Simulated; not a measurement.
**Molecular dynamics of GeH4W8C8**

Input:

```yaml
crystal:
  lattice:
    - [5.67228, 0.0, 0.0]
    - [-2.83614, 4.912339, 0.0]
    - [0.0, 0.0, 19.17972]
  atoms:
    - { symbol: W, position: [0.0, 0.0, 0.0521384] }
    - { symbol: C, position: [0.3333333, 0.1666667, 0.1247797] }
    - { symbol: W, position: [0.0, 0.0, 0.197421] }
    - { symbol: C, position: [0.3333333, 0.1666667, 0.2700623] }
    - { symbol: W, position: [0.0, 0.5, 0.0521384] }
    - { symbol: C, position: [0.3333333, 0.6666667, 0.1247797] }
    - { symbol: W, position: [0.0, 0.5, 0.197421] }
    - { symbol: C, position: [0.3333333, 0.6666667, 0.2700623] }
    - { symbol: W, position: [0.5, 0.0, 0.0521384] }
    - { symbol: C, position: [0.8333333, 0.1666667, 0.1247797] }
    - { symbol: W, position: [0.5, 0.0, 0.197421] }
    - { symbol: C, position: [0.8333333, 0.1666667, 0.2700623] }
    - { symbol: W, position: [0.5, 0.5, 0.0521384] }
    - { symbol: C, position: [0.8333333, 0.6666667, 0.1247797] }
    - { symbol: W, position: [0.5, 0.5, 0.197421] }
    - { symbol: C, position: [0.8333333, 0.6666667, 0.2700623] }
    - { symbol: Ge, position: [0.1063571, 0.6696474, 0.5090654] }
    - { symbol: H, position: [0.3203918, 0.9508482, 0.4825014] }
    - { symbol: H, position: [-0.174589, 0.6025709, 0.4825014] }
    - { symbol: H, position: [0.1734955, 0.4558213, 0.4825014] }
    - { symbol: H, position: [0.1063571, 0.6696474, 0.5888372] }
basis:
  ecutwfc: 500.0
kpoints:
  mp_grid: { grid: [2, 2, 1] }
hamiltonian:
  xc: r2scan
  dispersion: d3bj
  pseudopotentials: { kind: paw, paw: { folder: soft_1 } }
scf:
  occupations: { method: fermi_dirac, width: 0.1 }
  lower_state_search: "off"
  max_iter: 94
md:
  timestep: 3.0
  n_steps: 170
  ensemble: nve
  initial_velocities: zero
  seed: 105255
  initial_site_velocities:
    - { site: 16, velocity: [0.001716, 0.0, -0.004715] }
    - { site: 17, velocity: [0.001716, 0.0, -0.004715] }
    - { site: 18, velocity: [0.001716, 0.0, -0.004715] }
    - { site: 19, velocity: [0.001716, 0.0, -0.004715] }
    - { site: 20, velocity: [0.001716, 0.0, -0.004715] }
  constraints: [{ sites: [0, 4, 8, 12] }]
```

Command:

```bash
$ dft run input.yaml --threads 4 --pin off --max-ram 10240MiB --backend cpu --events-out ev --progress --plain --runs-dir out
```

It starts from an unrelaxed structure (largest force component 6.21 eV/Å).

Output, in part (warnings, step lines):

```
md step     0: t =     0.00 fs  T =    45.5 K  F+E_penalty+E_count = -89548.96269880 eV  E_kin = 0.100017 eV  conserved = -89548.86268187 eV  (13 SCF iters)
[... lines left out ...]
Error: SIGTERM received: cancelled by the caller after 3 completed SCF iterations
```

The steps, from the saved trajectory:

```
time (fs)       T (K)  potential energy less start (eV)  conserved less start (meV/atom)
        0          46                             0.000                             0.00
       15        1227                            -2.707                            -5.23
       30        1123                            -2.464                            -4.58
       45         217                            -0.381                            -0.21
       60        1392                            -3.070                            -5.31
       75         954                            -2.073                            -3.63
       90         471                            -0.956                            -0.98
      105         984                            -2.143                            -3.83
      120         980                            -2.141                            -4.14
      135         590                            -1.231                            -1.62
      150         570                            -1.195                            -2.06
      165        1424                            -3.143                            -5.37
      180         369                            -0.714                            -0.14
      195         761                            -1.606                            -1.58
      210        1382                            -3.031                            -4.52
      225         434                            -0.854                            -0.06
      240         742                            -1.562                            -1.44
      255        1170                            -2.551                            -3.80
      270         546                            -1.115                            -0.76
      285         584                            -1.200                            -0.79
      300        1094                            -2.374                            -3.32
      315         892                            -1.867                            -0.27
      330         924                            -0.518                            67.23
      345      277856                            46.734                         31295.28
      360      548845                            32.823                         58988.89
      375      937644                            43.714                        100191.01
      390     1019842                            97.679                        111361.96
      405    47089365                           165.724                       4935273.12
      420    59443594                           120.643                       6225861.13
      435    69826081                           132.362                       7312832.73
      450    63552853                            70.012                       6653439.05
      465   436552983                           943.416                      45725407.80
      480  1175567174                           102.649                     123015111.79
```

The calculation hadn't finished when its time ran out. The conserved energy changed by up to 1.2e+08 meV per atom, so the integration failed: the time step of 3 fs is too long for the fastest motions that this run met, and the later frames carry no physical meaning.

Mean squared displacements from the first frame to the last: W 24.27 Å², C 259422.97 Å², Ge 16.02 Å², H 3819466.88 Å².

Last frame:

```xyz
21
Lattice="5.6723 0.0000 0.0000 -2.8361 4.9123 0.0000 0.0000 0.0000 19.1797" Properties=species:S:1:pos:R:3
W 0.000 0.000 1.000
C -499.459 625.012 294.272
W -1.590 1.702 6.303
C 24.910 -205.854 34.035
W -1.418 2.456 1.000
C -4.489 1.306 6.861
W -6.429 5.812 10.524
C -24.180 29.451 8.738
W 2.836 0.000 1.000
C -52.155 12.677 49.679
W 5.119 1.998 -5.217
C -80.686 37.147 -53.233
W 1.418 2.456 1.000
C -720.932 639.052 125.494
W 3.798 0.696 2.520
C 505.024 -292.606 -56.634
Ge 0.580 4.283 6.370
H -169.107 -330.312 -154.106
H 33.793 58.926 492.335
H 41.110 -25.873 20.073
H -167.855 3251.878 -2059.730
```

Run time: 100 min on 4 threads of Arm Neoverse V1, with other jobs on the host, peak memory 2.8 GiB.
